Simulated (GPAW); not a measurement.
Input of a GPAW 26.7.0 run:

run.py

```python
import numpy as np
from ase import Atoms
from ase.dft.bandgap import bandgap
from ase.io import write
from gpaw import GPAW, PW
from gpaw.spinorbit import soc_eigenstates

atoms = Atoms(['Rh', 'Li'],
              cell=[[2.6523004602, 0.0, 0.0],
                    [-1.3261502301, 2.296959577, 0.0],
                    [0.0, 0.0, 4.32660441]],
              scaled_positions=[[0.6666666667, 0.3333333333, 0.0],
                                [0.0, 0.0, 0.5]],
              pbc=True)

calc = GPAW(mode=PW(800),
            xc={'name': 'vdW-DF-cx', 'backend': 'libvdwxc'},
            kpts={'size': (8, 8, 5), 'gamma': True},
            occupations={'name': 'fermi-dirac', 'width': 0.05},
            nbands=18,
            convergence={'density': 1e-05, 'energy': 1e-05},
            maxiter=150,
            txt='gpaw.txt')
atoms.calc = calc
energy = atoms.get_potential_energy()
forces = atoms.get_forces()
calc.write('gs.gpw')
write('result.traj', atoms)
print(f'Energy: {energy:.6f} eV')
print('Forces (eV/A):')
print(forces.round(4))
print('Fermi level:', round(calc.get_fermi_level(), 4), 'eV')
print(f'Gap: {bandgap(calc)[0]:.4f} eV, direct: {bandgap(calc, direct=True)[0]:.4f} eV')

path = atoms.cell.bandpath('GMKGALHA,LM,KH', npoints=80, eps=1e-4)
bs_calc = calc.fixed_density(kpts=path, symmetry='off', nbands=27,
                             convergence={'bands': 'CBM+6.0', 'eigenstates': 1e-6}, txt='bands.txt')
bs = bs_calc.band_structure()
bs.write('bs.json')
print(f'Gap on the path: {bandgap(bs_calc)[0]:.4f} eV')

soc = soc_eigenstates(bs_calc, theta=54.7, phi=45)
np.savetxt('soc_bands.dat', soc.eigenvalues(), fmt='%.4f')
mesh = soc_eigenstates('gs.gpw', theta=54.7, phi=45)
np.savetxt('soc_mesh.dat', mesh.eigenvalues(), fmt='%.4f')
print('Fermi level with spin-orbit coupling:', round(mesh.fermi_level, 4), 'eV')
```

Potentials or basis: GPAW PAW data sets (gpaw-data 1.2.1), pw.

The run is started by

```sh
$ OMP_NUM_THREADS=1 python run.py
```

Task: What does it give for the band gap along the path?

Result: None (metal or under the smearing width).

Levels at the corners of the path, in eV from the Fermi level:
```csv
point,band 12,band 13,band 14,band 15,band 16,band 17,band 18,band 19,band 20
Γ,-2.13,-1.80,-1.80,0.22,0.22,0.42,0.42,0.88,0.88
M,-1.95,-0.38,-0.38,1.62,1.62,1.68,1.68,5.02,5.02
K,-2.25,-2.18,-2.10,-1.50,-1.49,4.11,4.15,5.24,5.24
Γ,-2.13,-1.80,-1.80,0.22,0.22,0.42,0.42,0.88,0.88
A,-2.13,-1.94,-1.94,-1.79,-1.79,0.19,0.19,0.39,0.39
L,-0.73,-0.41,-0.41,1.63,1.63,1.88,1.88,2.59,2.59
H,-2.26,-2.11,-2.07,-0.56,-0.55,3.71,3.71,6.11,6.16
A,-2.13,-1.94,-1.94,-1.79,-1.79,0.19,0.19,0.39,0.39
L,-0.73,-0.41,-0.41,1.63,1.63,1.88,1.88,2.59,2.59
M,-1.95,-0.38,-0.38,1.62,1.62,1.68,1.68,5.02,5.02
K,-2.25,-2.18,-2.10,-1.50,-1.49,4.11,4.15,5.24,5.24
H,-2.26,-2.11,-2.07,-0.56,-0.55,3.71,3.71,6.11,6.16
```

Caveat: spin-orbit coupling was added after a scalar SCF, so levels and gaps hold it while energy, forces, pressure and moments don't; this program's spin-orbit splittings come out too wide for heavy elements; the PAW data sets were made with another functional, which shifts forces and pressure a little.

Cost: the vdW-DF-cx band structure behind this (2 atoms in its input) needed 26 s of wall time on one thread of Intel Xeon Platinum 8488C (Sapphire Rapids). The host was shared, so the time is rough.
